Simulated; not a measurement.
# Al: Ti on a Al site

Aim: put Ti on a Al site into a supercell of Al, relax it, and see where its spin, its levels and any extra charge sit.

Computed with an electronic-structure code (DFT PBE, scalar-relativistic, plane waves, PAW, unless a step's input says otherwise).

**1. The starting structure**

Symmetry: P6_3/mmc, No. 194, hexagonal system. Conventional cell: a = 2.812 Å, b = 2.812 Å, c = 4.867 Å, α = 90.00°, β = 90.00°, γ = 120.00°. Al (site symmetry -6m2) has 12 Al at 2.81 to 2.93 Å as nearest neighbours.

As a file:

```
Al
1.0
    -2.81245   -4.87132    9.73370
    -2.81245   -4.87132   -9.73370
    11.24982    0.00000    0.00000
Al
64
Direct
  0.10417 0.22917 0.33333
  0.10417 0.72917 0.83333
  0.35417 0.47917 0.83333
  0.60417 0.22917 0.83333
  0.85417 0.47917 0.58333
  0.10417 0.22917 0.58333
  0.60417 0.22917 0.33333
  0.35417 0.97917 0.33333
  0.60417 0.72917 0.33333
  0.85417 0.47917 0.33333
  0.85417 0.97917 0.08333
  0.10417 0.72917 0.08333
  0.35417 0.47917 0.08333
  0.60417 0.22917 0.08333
  0.60417 0.72917 0.83333
  0.85417 0.47917 0.83333
  0.10417 0.22917 0.83333
  0.35417 0.47917 0.58333
  0.60417 0.22917 0.58333
  0.85417 0.97917 0.83333
  0.35417 0.97917 0.58333
  0.60417 0.72917 0.58333
  0.85417 0.97917 0.33333
  0.10417 0.72917 0.33333
  0.35417 0.47917 0.33333
  0.35417 0.97917 0.08333
  0.60417 0.72917 0.08333
  0.85417 0.47917 0.08333
  0.10417 0.22917 0.08333
  0.35417 0.97917 0.83333
  0.85417 0.97917 0.58333
  0.10417 0.72917 0.58333
  0.14583 0.02083 0.16667
  0.14583 0.52083 0.66667
  0.39583 0.27083 0.66667
  0.64583 0.02083 0.66667
  0.89583 0.27083 0.41667
  0.14583 0.02083 0.41667
  0.64583 0.02083 0.16667
  0.39583 0.77083 0.16667
  0.64583 0.52083 0.16667
  0.89583 0.27083 0.16667
  0.89583 0.77083 0.91667
  0.14583 0.52083 0.91667
  0.39583 0.27083 0.91667
  0.64583 0.02083 0.91667
  0.64583 0.52083 0.66667
  0.89583 0.27083 0.66667
  0.14583 0.02083 0.66667
  0.39583 0.27083 0.41667
  0.64583 0.02083 0.41667
  0.89583 0.77083 0.66667
  0.39583 0.77083 0.41667
  0.64583 0.52083 0.41667
  0.89583 0.77083 0.16667
  0.14583 0.52083 0.16667
  0.39583 0.27083 0.16667
  0.39583 0.77083 0.91667
  0.64583 0.52083 0.91667
  0.89583 0.27083 0.91667
  0.14583 0.02083 0.91667
  0.39583 0.77083 0.66667
  0.89583 0.77083 0.41667
  0.14583 0.52083 0.41667
```

The runs take a perfect supercell of 64 atoms; the defect goes to fractional position (0.104, 0.229, 0.333).

**2. The perfect supercell**

Contents of input.yaml:

```yaml
crystal:
  lattice:
    - [-2.812455, -4.871316, 9.7337]
    - [-2.812455, -4.871316, -9.7337]
    - [11.249821, 0.0, 0.0]
  atoms:
    - { symbol: Al, position: [0.104167, 0.229167, 0.333334] }
    - { symbol: Al, position: [0.104167, 0.729167, 0.833334] }
    - { symbol: Al, position: [0.354167, 0.479167, 0.833334] }
    - { symbol: Al, position: [0.604167, 0.229167, 0.833334] }
    - { symbol: Al, position: [0.854167, 0.479167, 0.583334] }
    - { symbol: Al, position: [0.104167, 0.229167, 0.583334] }
    - { symbol: Al, position: [0.604167, 0.229167, 0.333334] }
    - { symbol: Al, position: [0.354167, 0.979167, 0.333334] }
    - { symbol: Al, position: [0.604167, 0.729167, 0.333334] }
    - { symbol: Al, position: [0.854167, 0.479167, 0.333334] }
    - { symbol: Al, position: [0.854167, 0.979167, 0.083334] }
    - { symbol: Al, position: [0.104167, 0.729167, 0.083334] }
    - { symbol: Al, position: [0.354167, 0.479167, 0.083334] }
    - { symbol: Al, position: [0.604167, 0.229167, 0.083334] }
    - { symbol: Al, position: [0.604167, 0.729167, 0.833334] }
    - { symbol: Al, position: [0.854167, 0.479167, 0.833334] }
    - { symbol: Al, position: [0.104167, 0.229167, 0.833334] }
    - { symbol: Al, position: [0.354167, 0.479167, 0.583334] }
    - { symbol: Al, position: [0.604167, 0.229167, 0.583334] }
    - { symbol: Al, position: [0.854167, 0.979167, 0.833334] }
    - { symbol: Al, position: [0.354167, 0.979167, 0.583334] }
    - { symbol: Al, position: [0.604167, 0.729167, 0.583334] }
    - { symbol: Al, position: [0.854167, 0.979167, 0.333334] }
    - { symbol: Al, position: [0.104167, 0.729167, 0.333334] }
    - { symbol: Al, position: [0.354167, 0.479167, 0.333334] }
    - { symbol: Al, position: [0.354167, 0.979167, 0.083334] }
    - { symbol: Al, position: [0.604167, 0.729167, 0.083334] }
    - { symbol: Al, position: [0.854167, 0.479167, 0.083334] }
    - { symbol: Al, position: [0.104167, 0.229167, 0.083334] }
    - { symbol: Al, position: [0.354167, 0.979167, 0.833334] }
    - { symbol: Al, position: [0.854167, 0.979167, 0.583334] }
    - { symbol: Al, position: [0.104167, 0.729167, 0.583334] }
    - { symbol: Al, position: [0.145833, 0.020833, 0.166666] }
    - { symbol: Al, position: [0.145833, 0.520833, 0.666666] }
    - { symbol: Al, position: [0.395833, 0.270833, 0.666666] }
    - { symbol: Al, position: [0.645833, 0.020833, 0.666666] }
    - { symbol: Al, position: [0.895833, 0.270833, 0.416666] }
    - { symbol: Al, position: [0.145833, 0.020833, 0.416666] }
    - { symbol: Al, position: [0.645833, 0.020833, 0.166666] }
    - { symbol: Al, position: [0.395833, 0.770833, 0.166666] }
    - { symbol: Al, position: [0.645833, 0.520833, 0.166666] }
    - { symbol: Al, position: [0.895833, 0.270833, 0.166666] }
    - { symbol: Al, position: [0.895833, 0.770833, 0.916666] }
    - { symbol: Al, position: [0.145833, 0.520833, 0.916666] }
    - { symbol: Al, position: [0.395833, 0.270833, 0.916666] }
    - { symbol: Al, position: [0.645833, 0.020833, 0.916666] }
    - { symbol: Al, position: [0.645833, 0.520833, 0.666666] }
    - { symbol: Al, position: [0.895833, 0.270833, 0.666666] }
    - { symbol: Al, position: [0.145833, 0.020833, 0.666666] }
    - { symbol: Al, position: [0.395833, 0.270833, 0.416666] }
    - { symbol: Al, position: [0.645833, 0.020833, 0.416666] }
    - { symbol: Al, position: [0.895833, 0.770833, 0.666666] }
    - { symbol: Al, position: [0.395833, 0.770833, 0.416666] }
    - { symbol: Al, position: [0.645833, 0.520833, 0.416666] }
    - { symbol: Al, position: [0.895833, 0.770833, 0.166666] }
    - { symbol: Al, position: [0.145833, 0.520833, 0.166666] }
    - { symbol: Al, position: [0.395833, 0.270833, 0.166666] }
    - { symbol: Al, position: [0.395833, 0.770833, 0.916666] }
    - { symbol: Al, position: [0.645833, 0.520833, 0.916666] }
    - { symbol: Al, position: [0.895833, 0.270833, 0.916666] }
    - { symbol: Al, position: [0.145833, 0.020833, 0.916666] }
    - { symbol: Al, position: [0.395833, 0.770833, 0.666666] }
    - { symbol: Al, position: [0.895833, 0.770833, 0.416666] }
    - { symbol: Al, position: [0.145833, 0.520833, 0.416666] }
basis:
  ecutwfc: 420
  fft_grid_basis: typed
kpoints:
  mp_grid: { grid: [2, 2, 2] }
hamiltonian:
  xc: pbe
  pseudopotentials: { kind: paw }
scf:
  occupations: { method: gaussian, width: 0.05 }
output:
  forces: true
  stress: false
  eigenvalues: true
  bader: false
  write_density: true
  volumetric_format: npy
```

Run with:

```
$ dft run input.yaml --threads 4 --pin off --max-ram 10240MiB --backend cpu --events-out ev --progress --plain --runs-dir out
```

The log of the run (excerpt; [...] marks lines left out):

```text
Warning: RAYON_NUM_THREADS=4 ignored (pool sized by the plan → 4); use --threads N
[...]
Pseudopotentials: kind: paw
Pseudopotential: Al, paw, valence charge 3, recommended cutoff 420 eV (normal), Al.paw
Functional definition: PBE
[...]
Crystal: 64 atoms, lattice volume = 1066.841 Å³
Basis set: ecut = 420 eV, 20787 PW (Γ), exchange–correlation on 160×160×160 points (8 copies of the dense FFT grid, shifted against one another)
Bands: 160, of which v1, the nominal top of the filled ones, is band 96 counted from 1 (95 counted from 0)
Symmetry: 256 space group operations
Space group: P63/mmc (ITA 194), of the structure as read, at distance tolerance 1.0e-4 Å
k-points: 5 of 8
[...]
SCF converged after 6 iterations
Free energy (F): -34397.058392 eV
[...]
E sigma→0 (E₀):  -34397.028287 eV
Entropy (-TS):   -0.060210 eV (-0.941 meV/atom)
Fermi energy:    7.739880 eV
[...]
--- Forces (eV/Å), atoms counted from 1 ---
  atom   1  Al     0.00696410    -0.00402073     0.00000000
  atom   2  Al     0.00696410    -0.00402073    -0.00000000
  atom   3  Al     0.00696410    -0.00402073     0.00000000
  atom   4  Al     0.00696410    -0.00402073     0.00000000
  atom   5  Al     0.00696410    -0.00402073     0.00000000
  atom   6  Al     0.00696410    -0.00402073    -0.00000000
  atom   7  Al     0.00696410    -0.00402073    -0.00000000
  atom   8  Al     0.00696410    -0.00402073     0.00000000
[...]
--- Band table (eV; the first three rows and the last of 5) ---
[...]
```

Wall time 21 s (4 threads of Arm Neoverse N1, shared host); peak memory 4 GiB.

**3. Relaxing the defect cell**


Edit input.yaml of step 2 so:

```diff
@@ -6,3 +6,3 @@
   atoms:
-    - { symbol: Al, position: [0.104167, 0.229167, 0.333334] }
+    - { symbol: Ti, position: [0.1047158897, 0.2308258633, 0.3344814947], spin: 0.5 }
     - { symbol: Al, position: [0.104167, 0.729167, 0.833334] }
@@ -11,3 +11,3 @@
     - { symbol: Al, position: [0.854167, 0.479167, 0.583334] }
-    - { symbol: Al, position: [0.104167, 0.229167, 0.583334] }
+    - { symbol: Al, position: [0.1032578507, 0.2288308123, 0.5819446756], spin: 0.5 }
     - { symbol: Al, position: [0.604167, 0.229167, 0.333334] }
@@ -16,3 +16,3 @@
     - { symbol: Al, position: [0.854167, 0.479167, 0.333334] }
-    - { symbol: Al, position: [0.854167, 0.979167, 0.083334] }
+    - { symbol: Al, position: [0.8569818454, 0.9826485453, 0.0868162306], spin: 0.5 }
     - { symbol: Al, position: [0.104167, 0.729167, 0.083334] }
@@ -23,3 +23,3 @@
     - { symbol: Al, position: [0.104167, 0.229167, 0.833334] }
-    - { symbol: Al, position: [0.354167, 0.479167, 0.583334] }
+    - { symbol: Al, position: [0.3476176944, 0.4756365441, 0.584570742], spin: 0.5 }
     - { symbol: Al, position: [0.604167, 0.229167, 0.583334] }
@@ -28,5 +28,5 @@
     - { symbol: Al, position: [0.604167, 0.729167, 0.583334] }
-    - { symbol: Al, position: [0.854167, 0.979167, 0.333334] }
+    - { symbol: Al, position: [0.845033892, 0.9701765844, 0.3293918274], spin: 0.5 }
     - { symbol: Al, position: [0.104167, 0.729167, 0.333334] }
-    - { symbol: Al, position: [0.354167, 0.479167, 0.333334] }
+    - { symbol: Al, position: [0.3559669576, 0.483279168, 0.335769909], spin: 0.5 }
     - { symbol: Al, position: [0.354167, 0.979167, 0.083334] }
@@ -34,3 +34,3 @@
     - { symbol: Al, position: [0.854167, 0.479167, 0.083334] }
-    - { symbol: Al, position: [0.104167, 0.229167, 0.083334] }
+    - { symbol: Al, position: [0.1074834387, 0.234983951, 0.086436495], spin: 0.5 }
     - { symbol: Al, position: [0.354167, 0.979167, 0.833334] }
@@ -38,3 +38,3 @@
     - { symbol: Al, position: [0.104167, 0.729167, 0.583334] }
-    - { symbol: Al, position: [0.145833, 0.020833, 0.166666] }
+    - { symbol: Al, position: [0.13900769, 0.0127521348, 0.1605544557] }
     - { symbol: Al, position: [0.145833, 0.520833, 0.666666] }
@@ -42,4 +42,4 @@
     - { symbol: Al, position: [0.645833, 0.020833, 0.666666] }
-    - { symbol: Al, position: [0.895833, 0.270833, 0.416666] }
-    - { symbol: Al, position: [0.145833, 0.020833, 0.416666] }
+    - { symbol: Al, position: [0.8945646799, 0.2726623983, 0.4140633914] }
+    - { symbol: Al, position: [0.1343300419, 0.01340052, 0.4102416839] }
     - { symbol: Al, position: [0.645833, 0.020833, 0.166666] }
@@ -47,3 +47,3 @@
     - { symbol: Al, position: [0.645833, 0.520833, 0.166666] }
-    - { symbol: Al, position: [0.895833, 0.270833, 0.166666] }
+    - { symbol: Al, position: [0.8980305054, 0.2704272371, 0.1697549996] }
     - { symbol: Al, position: [0.895833, 0.770833, 0.916666] }
@@ -55,3 +55,3 @@
     - { symbol: Al, position: [0.145833, 0.020833, 0.666666] }
-    - { symbol: Al, position: [0.395833, 0.270833, 0.416666] }
+    - { symbol: Al, position: [0.3999690313, 0.271649227, 0.415850001] }
     - { symbol: Al, position: [0.645833, 0.020833, 0.416666] }
@@ -69,3 +69,5 @@
     - { symbol: Al, position: [0.895833, 0.770833, 0.416666] }
-    - { symbol: Al, position: [0.145833, 0.520833, 0.416666] }
+    - { symbol: Al, position: [0.143560886, 0.5230160961, 0.4155417821] }
+magnetization:
+  spin_polarized: true
 basis:
@@ -83,5 +85,10 @@
   stress: false
-  eigenvalues: true
+  eigenvalues: false
   bader: false
-  write_density: true
+  write_density: false
   volumetric_format: npy
+  populations: true
+relax:
+  adjacent_minimum: "off"
+  max_steps: 30
+  f_tol: 0.05
```

Run with:

```
$ dft run input.yaml --threads 4 --pin off --max-ram 10240MiB --backend cpu --events-out ev --progress --plain --runs-dir out
```

The log of the run:

```text
settings of this run that can trade accuracy for cost: output.eigenvalues: false. Do not mix this run's numbers with those of runs without the same settings; the input reference describes each key
Warning: RAYON_NUM_THREADS=4 ignored (pool sized by the plan → 4); use --threads N
Engine: dft, aarch64-unknown-linux-gnu
[... 1 set-up line as earlier in the session ...]
Pseudopotential: Ti, paw, valence charge 12, recommended cutoff 420 eV (normal), Ti.paw
[... 2 set-up lines as earlier in the session ...]
  parameter kappa = 0.804
  parameter beta = 0.06672455060314922
  exchange = pbe_x(kappa = kappa, mu = beta*pi^2/3)
  correlation = pbe_c(beta = beta)
Crystal: 64 atoms, lattice volume = 1066.841 Å³
Basis set: ecut = 420 eV, 20787 PW (Γ), exchange–correlation on 160×160×160 points (8 copies of the dense FFT grid, shifted against one another)
Bands: 167, of which v1, the nominal top of the filled ones, is band 101 counted from 1 (100 counted from 0)
Symmetry: 1 space group operations
Space group: P1 (ITA 1), of the structure as read, at distance tolerance 1.0e-4 Å
Magnetic group: BNS 1.1 (UNI 1), of the structure as read, at distance tolerance 1.0e-4 Å
k-points: 8
Non-local potential: Ti, projectors of the file, l = 0: 3, l = 1: 2, l = 2: 3, l = 3: 1
Non-local potential: Al, projectors of the file, l = 0: 2, l = 1: 2, l = 2: 1
PAW form: soft (Blöchl's): semilocal exchange-correlation on the pseudo side does not see the compensation charge
PAW one-centre angular grid: Ti, 590 points (default); XC on 64 Gauss nodes
PAW one-centre angular grid: Al, 110 points (default); XC on 64 Gauss nodes
Initial density: superposition of atomic densities (chi_scale 0.1, normalization cell)
Starting moments: Σ|m| = 3.5 μB on 7 of 64 sites
Initial wavefunctions: pseudopotential atomic-orbital guess
Functional: x = pbe(κ = 0.804, μ = 0.2195149727645171), c = pbe(β = 0.06672455060314922)
SCF iter   1: F=—  HF=-36358.765437 eV  |F-HF|=—  |Δ(HF+E_count)|=         —  Δρ=1.24e-2 (↑1.24e-2 ↓1.17e-2)  dr2=6.90e0  dr2_m=7.42e-2  M=0.837 μB ∫|m|=1.229 μB  β_m=0.30  ethr=3.10e-3  ⟨swp⟩=5.8  Hψ=12765  notcnv=0  defer=104
Mixer restart at iter 1: flushing history
preconditioner: auto → Kerker (q_TF=auto, 2.066 Å⁻¹)  [metal: Δε(μ)=0.030 eV  Ē_g=6.605 eV  σ=0.050 eV  W_gap=0.31  n_scr=166 (ndim 8)  ℏωp=15.8 eV  f_vac=0.000  D(μ)=22.24/eV (n_scr^D=126)]
spin=Collinear: Kerker preconditioning applied to the charge; magnetization (m = ρ↑ − ρ↓) channel mixes plain (no charge-response kernel on spin).
SCF iter   2: F=—  HF=-36359.778395 eV  |F-HF|=—  |Δ(HF+E_count)|=    1.01e0  Δρ=9.45e-3 (↑9.45e-3 ↓9.39e-3)  dr2=4.30e0  dr2_m=4.35e-2  M=0.678 μB ∫|m|=1.053 μB  β_m=0.65  ethr=3.10e-3  ⟨swp⟩=2.0  Hψ=3170  notcnv=0  defer=358
SCF iter   3: F=—  HF=-36360.448315 eV  |F-HF|=—  |Δ(HF+E_count)|=   6.70e-1  Δρ=2.61e-3 (↑2.61e-3 ↓2.31e-3)  dr2=4.13e-1  dr2_m=3.57e-3  M=0.168 μB ∫|m|=0.482 μB  β_m=0.68  ethr=2.14e-3  ⟨swp⟩=2.0  Hψ=2870  notcnv=0  defer=903
SCF iter   4: F=—  HF=-36360.344083 eV  |F-HF|=—  |Δ(HF+E_count)|=   1.04e-1  Δρ=5.91e-4 (↑5.91e-4 ↓4.61e-4)  dr2=1.89e-2  dr2_m=1.17e-3  M=0.077 μB ∫|m|=0.348 μB  β_m=0.74  ethr=2.05e-4  ⟨swp⟩=2.3  Hψ=4766  notcnv=0  defer=879
SCF iter   5: F=—  HF=-36360.372941 eV  |F-HF|=—  |Δ(HF+E_count)|=         —  Δρ=9.94e-4 (↑9.94e-4 ↓3.24e-4)  dr2=1.83e-2  dr2_m=4.14e-3  M=0.027 μB ∫|m|=0.155 μB  β_m=0.74  ethr=9.40e-6  ⟨swp⟩=2.2  Hψ=3537  notcnv=0  defer=880
SCF iter   6: F=—  HF=-36360.376192 eV  |F-HF|=—  |Δ(HF+E_count)|=   3.25e-3  Δρ=4.18e-4 (↑4.18e-4 ↓2.53e-4)  dr2=2.06e-3  dr2_m=1.07e-3  M=0.018 μB ∫|m|=0.098 μB  β_m=0.87  ethr=9.11e-6  ⟨swp⟩=2.0  Hψ=3089  notcnv=0  defer=880
SCF iter   7: F=—  HF=-36360.376652 eV  |F-HF|=—  |Δ(HF+E_count)|=   4.60e-4  Δρ=1.14e-4 (↑3.87e-5 ↓1.14e-4)  dr2=6.65e-4  dr2_m=1.68e-5  M=0.005 μB ∫|m|=0.023 μB  β_m=0.94  ethr=1.02e-6  ⟨swp⟩=2.1  Hψ=4165  notcnv=0  defer=880
[... 145 lines left out ...]
    - { symbol: Al, position: [0.6461877905152689, 0.5180537851871976, 0.16459753159657742] }
    - { symbol: Al, position: [0.8946705907684315, 0.2697081523090462, 0.16488204758618125] }
    - { symbol: Al, position: [0.8954862787103688, 0.7693078998076432, 0.9157290194892067] }
    - { symbol: Al, position: [0.14385413401521785, 0.519609344096097, 0.9150358942387589] }
    - { symbol: Al, position: [0.3944272218051877, 0.2690761390618362, 0.9150175364161444] }
    - { symbol: Al, position: [0.6439855308060652, 0.020683408636092082, 0.9157435149551817] }
    - { symbol: Al, position: [0.6467242566802267, 0.5216107375208692, 0.6679773456859395] }
    - { symbol: Al, position: [0.8957369516980223, 0.27124227054387623, 0.6679122125843058] }
    - { symbol: Al, position: [0.14603783391681419, 0.020908295861893522, 0.6679209479841811] }
    - { symbol: Al, position: [0.39599606079844113, 0.27270726910274296, 0.41705268778403626] }
    - { symbol: Al, position: [0.6436581732152099, 0.022804318050896555, 0.41681233960883124] }
    - { symbol: Al, position: [0.8966444244702119, 0.770189144181608, 0.667122319212661] }
    - { symbol: Al, position: [0.39368880430734216, 0.7727397385994772, 0.41682664843480294] }
    - { symbol: Al, position: [0.6476388898499177, 0.5190148685564357, 0.4168538716085368] }
    - { symbol: Al, position: [0.8938649378819404, 0.765439299001503, 0.1641931273296406] }
    - { symbol: Al, position: [0.14471187212995293, 0.5235976705245308, 0.16421882615303368] }
    - { symbol: Al, position: [0.3982771364451286, 0.27007910500070104, 0.16419242974731965] }
    - { symbol: Al, position: [0.39506901730180866, 0.770817797579377, 0.9150474700713633] }
    - { symbol: Al, position: [0.6456124393316425, 0.5202256607580755, 0.915026963499002] }
    - { symbol: Al, position: [0.8946858346351713, 0.27138831334259306, 0.9157624494351891] }
    - { symbol: Al, position: [0.14606503777012053, 0.01993459877345552, 0.915711820798143] }
    - { symbol: Al, position: [0.3963592705751484, 0.7718394077333106, 0.6679347689112008] }
    - { symbol: Al, position: [0.897603712759174, 0.7688766205511068, 0.4168352768676166] }
    - { symbol: Al, position: [0.1473369709069727, 0.5209820357669386, 0.41699512348885887] }
--- Löwdin populations: 64 sites ---
  site symbol       q [e]    m [muB]
     0     Ti     11.5160    -0.0000
     1     Al      2.9499    -0.0000
     2     Al      2.9501     0.0000
     3     Al      2.9500     0.0000
     4     Al      2.9581    -0.0000
     5     Al      2.9855    -0.0000
     6     Al      2.9472     0.0000
     7     Al      2.9687    -0.0000
     8     Al      2.9313     0.0000
     9     Al      2.9687    -0.0000
    10     Al      2.9979     0.0000
    11     Al      2.9532    -0.0000
    12     Al      2.9626     0.0000
    13     Al      2.9534     0.0000
    14     Al      2.9482     0.0000
    15     Al      2.9549    -0.0000
    16     Al      2.9480    -0.0000
    17     Al      2.9855     0.0000
    18     Al      2.9581     0.0000
    19     Al      2.9453     0.0000
    20     Al      2.9580    -0.0000
    21     Al      2.9634    -0.0000
    22     Al      2.9983     0.0000
    23     Al      2.9472    -0.0000
    24     Al      2.9983    -0.0000
    25     Al      2.9532     0.0000
    26     Al      2.9628    -0.0000
    27     Al      2.9534     0.0000
    28     Al      2.9978     0.0000
    29     Al      2.9549     0.0000
    30     Al      2.9634     0.0000
    31     Al      2.9581     0.0000
    32     Al      2.9889     0.0000
    33     Al      2.9430    -0.0000
    34     Al      2.9431     0.0000
    35     Al      2.9583    -0.0000
    36     Al      3.0017     0.0000
    37     Al      3.0018     0.0000
    38     Al      2.9384    -0.0000
    39     Al      2.9496     0.0000
    40     Al      2.9494    -0.0000
    41     Al      2.9887     0.0000
    42     Al      2.9514     0.0000
    43     Al      2.9661    -0.0000
    44     Al      2.9661    -0.0000
    45     Al      2.9514    -0.0000
    46     Al      2.9494    -0.0000
    47     Al      2.9494     0.0000
    48     Al      2.9494     0.0000
    49     Al      3.0018    -0.0000
    50     Al      2.9507    -0.0000
    51     Al      2.9583     0.0000
    52     Al      2.9507    -0.0000
    53     Al      2.9506    -0.0000
    54     Al      2.9383     0.0000
    55     Al      2.9384     0.0000
    56     Al      2.9383    -0.0000
    57     Al      2.9660     0.0000
    58     Al      2.9661     0.0000
    59     Al      2.9515     0.0000
    60     Al      2.9515     0.0000
    61     Al      2.9493    -0.0000
    62     Al      2.9507     0.0000
    63     Al      3.0017     0.0000
  spilling = 0.014671 (of n_electrons = 201.000000)
settings of this run that can trade accuracy for cost: output.eigenvalues: false. Do not mix this run's numbers with those of runs without the same settings; the input reference describes each key
```

It took 8.4 min on 4 threads of Arm Neoverse N1, shared host; peak memory 5.5 GiB.

```
step  energy from step 1 (eV)  largest force component (eV/Å)
   1                    0.000                           0.555
   2                   -0.168                           0.110
   3                   -0.172                           0.087
   4                   -0.178                           0.004
```

[end of part 1 of 3]
